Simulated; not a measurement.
# SiRu: energies, forces and stress near the listed structure

A set of self-consistent runs on SiRu under further strains and shifts, swapped elements, distortions that keep the symmetry, other functionals, to map its energy surface near the listed cell.

Program: an electronic-structure code. Level of theory: DFT PBEsol, scalar-relativistic, plane waves, PAW. These are calculated values, not measurements.

**1. The starting structure**

The structure is cubic, space group Pm-3m (No. 221). The conventional cell has a = 2.916 Å, b = 2.916 Å, c = 2.916 Å, α = 90.00°, β = 90.00°, γ = 90.00°. Si (site symmetry m-3m) has 8 Ru at 2.53 Å as nearest neighbours. Ru (site symmetry m-3m) is surrounded by 8 Si at 2.53 Å.

Coordinates:

```
CELL_PARAMETERS angstrom
2.91612 0.00000 0.00000
0.00000 2.91612 0.00000
0.00000 0.00000 2.91612
ATOMIC_POSITIONS crystal
Si 0.50000 0.50000 0.50000
Ru 0.00000 0.00000 0.00000
```

The structure comes from the Materials Project (structure only).

**2. A change within a subgroup**

The change: strain xx, yy, zz, yz, xz, xy = +1.9, +1.9, +1.3, +0.0, +0.0, +1.0 %.

The input, input.yaml:

```yaml
crystal:
  lattice:
    - [2.9710930087, 0.0291612407, 0.0]
    - [0.0291612407, 2.9710930087, 0.0]
    - [0.0, 0.0, 2.9545877465]
  atoms:
    - { symbol: Si, position: [0.5, 0.5, 0.5] }
    - { symbol: Ru, position: [0.0, 0.0, 0.0] }
basis:
  ecutwfc: 420
kpoints:
  mp_grid: { grid: [12, 12, 12] }
hamiltonian:
  xc: pbesol
scf:
  occupations: { method: gaussian, width: 0.1 }
output:
  forces: true
  stress: true
  eigenvalues: true
```

Command:

```bash
$ dft run input.yaml --threads 1 --pin off --max-ram 1331MiB --backend cpu --events-out ev --progress --plain --runs-dir out
```

Log (excerpt; [...] marks lines left out):

```text
Warning: RAYON_NUM_THREADS=1 ignored (pool sized by the plan → 1); use --threads N
[...]
Pseudopotentials: kind: paw
Pseudopotential: Si, paw, valence charge 4, recommended cutoff 420 eV (normal), Si.paw
Pseudopotential: Ru, paw, valence charge 16, recommended cutoff 420 eV (normal), Ru.paw
Functional definition: PBEsol
[...]
Crystal: 2 atoms, lattice volume = 26.079 Å³
Basis set: ecut = 420 eV, 489 PW (Γ), exchange–correlation on 40×40×40 points (8 copies of the dense FFT grid, shifted against one another)
Bands: 14, of which v1, the nominal top of the filled ones, is band 10 counted from 1 (9 counted from 0)
Symmetry: 8 space group operations
Space group: Cmmm (ITA 65), of the structure as read, at distance tolerance 3.0e-5 Å
k-points: 301 of 1728
[...]
SCF iter   1: F=—  HF=-6439.364327 eV  |F-HF|=—  |Δ(HF+E_count)|=         —  Δρ=9.26e-3  dr2=2.55e-2  ethr=1.77e-3  ⟨swp⟩=5.1  Hψ=23248  notcnv=0
[...]
SCF iter   6: F=-6439.358785 eV  HF=-6439.358785 eV  |F-HF|=2.89e-10  |Δ(HF+E_count)|=   2.62e-9  Δρ=1.90e-6  dr2=4.42e-10  ethr=1.73e-10  ⟨swp⟩=2.1  Hψ=14994  notcnv=0
[...]
SCF converged after 6 iterations
Free energy (F): -6439.358785 eV
[...]
E sigma→0 (E₀):  -6439.357785 eV
Entropy (-TS):   -0.002001 eV (-1.000 meV/atom)
Fermi energy:    18.367749 eV
[...]
--- Forces (eV/Å), atoms counted from 1 ---
  atom   1  Si    -0.00000000    -0.00000000     0.00000000
  atom   2  Ru    -0.00000000    -0.00000000     0.00000000
[...]
--- Stress (GPa, compression-positive) ---
      -14.172456      -0.962212       0.000000
       -0.962212     -14.172456       0.000000
        0.000000       0.000000     -12.283082
  P = ⅓ Tr σ = -13.5427 GPa (-135.427 kbar)
--- Band table (eV; the first three rows and the last of 301) ---
  k-point 0: bands = ["-54.3809", "-24.3611", "-24.3322", "-24.3321", "5.5783", "13.5671", "13.5709", "17.4822", "17.4943", "17.6057", "20.8201", "20.8876", "21.0047", "27.5840"]
[...]
```

Wall time 2.8 s (1 thread of an x86-64 CPU, shared host); peak memory 0.42 GiB.

**3. Another functional, on a distorted cell: r2SCAN**

Against the listed cell: strain xx, yy, zz, yz, xz, xy = -1.0, -1.0, -1.0, +0.0, +0.0, +0.0 %.

The input, input.yaml:

```yaml
crystal:
  lattice:
    - [2.8876918603, 0.0, 0.0]
    - [0.0, 2.8876918603, 0.0]
    - [0.0, 0.0, 2.8876918603]
  atoms:
    - { symbol: Si, position: [0.5, 0.5, 0.5] }
    - { symbol: Ru, position: [0.0, 0.0, 0.0] }
basis:
  ecutwfc: 500
kpoints:
  mp_grid: { grid: [14, 14, 14] }
hamiltonian:
  xc: r2scan
scf:
  occupations: { method: gaussian, width: 0.1 }
output:
  forces: true
  stress: true
  eigenvalues: true
```

Command:

```bash
$ dft run input.yaml --threads 1 --pin off --max-ram 1331MiB --backend cpu --events-out ev --progress --plain --runs-dir out
```

Log (excerpt; [...] marks lines left out):

```text
Warning: RAYON_NUM_THREADS=1 ignored (pool sized by the plan → 1); use --threads N
[...]
[... 1 set-up line as earlier in the session ...]
Pseudopotential: Si, paw, valence charge 4, recommended cutoff 500 eV (meta_gga), Si.paw
Pseudopotential: Ru, paw, valence charge 16, recommended cutoff 500 eV (meta_gga), Ru.paw
Functional definition: r2SCAN
[...]
Crystal: 2 atoms, lattice volume = 24.080 Å³
Basis set: ecut = 500 eV, 619 PW (Γ), exchange–correlation on 96×96×96 points (64 copies of the dense FFT grid, shifted against one another)
Bands: 14, of which v1, the nominal top of the filled ones, is band 10 counted from 1 (9 counted from 0)
Symmetry: 48 space group operations
Space group: Pm-3m (ITA 221), of the structure as read, at distance tolerance 2.9e-5 Å
k-points: 120 of 2744
[...]
SCF iter   1: F=—  HF=-6531.039708 eV  |F-HF|=—  |Δ(HF+E_count)|=         —  Δρ=9.19e-3  dr2=1.15e-2  dr2_τ=2.79e-2  ethr=1.77e-3  ⟨swp⟩=5.1  Hψ=9680  notcnv=0
[...]
SCF iter   6: F=-6531.056850 eV  HF=-6531.056850 eV  |F-HF|=2.37e-8  |Δ(HF+E_count)|=   2.94e-6  Δρ=1.94e-5  dr2=3.70e-8  dr2_τ=5.59e-9  ethr=5.00e-10  ⟨swp⟩=3.3  Hψ=7763  notcnv=0
[...]
SCF converged after 6 iterations
Free energy (F): -6531.056850 eV
[...]
E sigma→0 (E₀):  -6531.056335 eV
Entropy (-TS):   -0.001029 eV (-0.515 meV/atom)
Fermi energy:    20.441155 eV
[...]
--- Forces (eV/Å), atoms counted from 1 ---
  atom   1  Si    -0.00000000     0.00000000     0.00000000
  atom   2  Ru    -0.00000000     0.00000000     0.00000000
[...]
--- Stress (GPa, compression-positive) ---
        7.858043      -0.000000      -0.000000
       -0.000000       7.858043       0.000000
        0.000000       0.000000       7.858043
  P = ⅓ Tr σ = 7.8580 GPa (78.580 kbar)
--- Band table (eV; the first three rows and the last of 120) ---
  k-point 0: bands = ["-54.8760", "-24.0190", "-24.0190", "-24.0190", "6.1070", "14.6962", "14.6962", "19.2482", "19.2482", "19.2482", "23.1906", "23.1906", "23.1906", "30.1909"]
[...]
```

It took 2.6 s on 1 thread of an x86-64 CPU, shared host; peak memory 0.44 GiB.

**4. A change within a subgroup**

The change: strain xx, yy, zz, yz, xz, xy = -0.1, +2.9, +2.9, +0.0, +0.0, +0.0 %; atoms moved by 0.03 Å root mean square, at most 0.03 Å.

The input, input.yaml:

```yaml
crystal:
  lattice:
    - [2.9131204622, 0.0, 0.0]
    - [0.0, 3.0006041843, 0.0]
    - [0.0, 0.0, 3.0006041843]
  atoms:
    - { symbol: Si, position: [0.4897123719, 0.5, 0.5] }
    - { symbol: Ru, position: [0.0102876281, 0.0, 0.0] }
basis:
  ecutwfc: 420
kpoints:
  mp_grid: { grid: [12, 12, 12] }
hamiltonian:
  xc: pbesol
scf:
  occupations: { method: gaussian, width: 0.1 }
output:
  forces: true
  stress: true
  eigenvalues: true
```

Command:

```bash
$ dft run input.yaml --threads 1 --pin off --max-ram 1331MiB --backend cpu --events-out ev --progress --plain --runs-dir out
```

Log (excerpt; [...] marks lines left out):

```text
Warning: RAYON_NUM_THREADS=1 ignored (pool sized by the plan → 1); use --threads N
[...]
[... 4 set-up lines as earlier in the session ...]
[...]
Crystal: 2 atoms, lattice volume = 26.229 Å³
Basis set: ecut = 420 eV, 497 PW (Γ), exchange–correlation on 40×48×48 points (8 copies of the dense FFT grid, shifted against one another)
Bands: 14, of which v1, the nominal top of the filled ones, is band 10 counted from 1 (9 counted from 0)
[... 1 set-up line as earlier in the session ...]
Space group: P4mm (ITA 99), of the structure as read, at distance tolerance 3.0e-5 Å
k-points: 196 of 1728 (time reversal used)
[...]
SCF iter   1: F=—  HF=-6439.332740 eV  |F-HF|=—  |Δ(HF+E_count)|=         —  Δρ=9.34e-3  dr2=2.60e-2  ethr=1.77e-3  ⟨swp⟩=5.1  Hψ=15151  notcnv=0
[...]
SCF iter   6: F=-6439.327119 eV  HF=-6439.327119 eV  |F-HF|=1.23e-9  |Δ(HF+E_count)|=   3.43e-8  Δρ=3.19e-6  dr2=1.53e-9  ethr=5.00e-10  ⟨swp⟩=4.5  Hψ=10583  notcnv=0
[...]
SCF converged after 6 iterations
Free energy (F): -6439.327119 eV
[...]
E sigma→0 (E₀):  -6439.326313 eV
Entropy (-TS):   -0.001612 eV (-0.806 meV/atom)
Fermi energy:    18.248475 eV
[...]
--- Forces (eV/Å), atoms counted from 1 ---
  atom   1  Si     0.16393552     0.00000000    -0.00000000
  atom   2  Ru    -0.16397044     0.00000000     0.00000000
[...]
--- Stress (GPa, compression-positive) ---
       -7.854478       0.000000       0.000000
       -0.000000     -17.664248      -0.000000
        0.000000      -0.000000     -17.664248
  P = ⅓ Tr σ = -14.3943 GPa (-143.943 kbar)
--- Band table (eV; the first three rows and the last of 196) ---
  k-point 0: bands = ["-54.4997", "-24.4878", "-24.4878", "-24.4051", "5.4956", "13.4539", "13.4913", "17.2446", "17.4880", "17.4880", "20.5035", "20.5035", "21.3387", "27.2517"]
[...]
```

Wall time 3.2 s (1 thread of an x86-64 CPU, shared host); peak memory 0.41 GiB.

Sizes of the forces (eV/Å): Si1 0.16, Ru2 0.16.

**5. One element swapped, cell strained: Ru → Os, first probe**

Against the listed cell: Os takes all sites of Ru, and lengths are scaled by 0.995 as a first guess of the size; strain xx, yy, zz, yz, xz, xy = -0.4, -0.4, -0.4, +0.0, +0.0, +0.0 %.

The input, input.yaml:

```yaml
crystal:
  lattice:
    - [2.8917976722, 0.0, 0.0]
    - [0.0, 2.8917976722, 0.0]
    - [0.0, 0.0, 2.8917976722]
  atoms:
    - { symbol: Si, position: [0.5, 0.5, 0.5] }
    - { symbol: Os, position: [0.0, 0.0, 0.0] }
basis:
  ecutwfc: 420
kpoints:
  mp_grid: { grid: [6, 6, 6] }
hamiltonian:
  xc: pbesol
scf:
  occupations: { method: gaussian, width: 0.1 }
output:
  forces: true
  stress: true
  eigenvalues: true
```

Command:

```bash
$ dft run input.yaml --threads 1 --pin off --max-ram 1331MiB --backend cpu --events-out ev --progress --plain --runs-dir out
```

Log (excerpt; [...] marks lines left out):

```text
Warning: RAYON_NUM_THREADS=1 ignored (pool sized by the plan → 1); use --threads N
[...]
[... 2 set-up lines as earlier in the session ...]
Pseudopotential: Os, paw, valence charge 16, recommended cutoff 420 eV (normal), Os.paw
[... 1 set-up line as earlier in the session ...]
[...]
Crystal: 2 atoms, lattice volume = 24.183 Å³
Basis set: ecut = 420 eV, 461 PW (Γ), exchange–correlation on 40×40×40 points (8 copies of the dense FFT grid, shifted against one another)
Bands: 14, of which v1, the nominal top of the filled ones, is band 10 counted from 1 (9 counted from 0)
[... 2 set-up lines as earlier in the session ...]
k-points: 20 of 216
[...]
SCF iter   1: F=—  HF=-11873.362182 eV  |F-HF|=—  |Δ(HF+E_count)|=         —  Δρ=1.07e-2  dr2=3.80e-2  ethr=1.77e-3  ⟨swp⟩=5.0  Hψ=1500  notcnv=0
[...]
SCF iter   6: F=-11873.352046 eV  HF=-11873.352046 eV  |F-HF|=5.46e-12  |Δ(HF+E_count)|=  2.66e-10  Δρ=2.03e-7  dr2=2.60e-12  ethr=6.36e-12  ⟨swp⟩=1.8  Hψ=853  notcnv=0
[...]
SCF converged after 6 iterations
Free energy (F): -11873.352046 eV
[...]
E sigma→0 (E₀):  -11873.350618 eV
Entropy (-TS):   -0.002857 eV (-1.428 meV/atom)
Fermi energy:    22.201550 eV
[...]
--- Forces (eV/Å), atoms counted from 1 ---
  atom   1  Si    -0.00000000     0.00000000     0.00000000
  atom   2  Os    -0.00000000     0.00000000     0.00000000
[...]
--- Stress (GPa, compression-positive) ---
       15.413581       0.000000       0.000000
        0.000000      15.413581       0.000000
        0.000000       0.000000      15.413581
  P = ⅓ Tr σ = 15.4136 GPa (154.136 kbar)
--- Band table (eV; the first three rows and the last of 20) ---
  k-point 0: bands = ["-64.3860", "-23.7739", "-23.7739", "-23.7739", "7.2469", "15.7910", "15.7910", "21.2512", "21.2512", "21.2512", "24.1268", "24.1268", "24.1268", "31.9330"]
[...]
```

Wall time 0.74 s (1 thread of an x86-64 CPU, shared host); peak memory 0.31 GiB.

(Continued in part 2 of 2.)
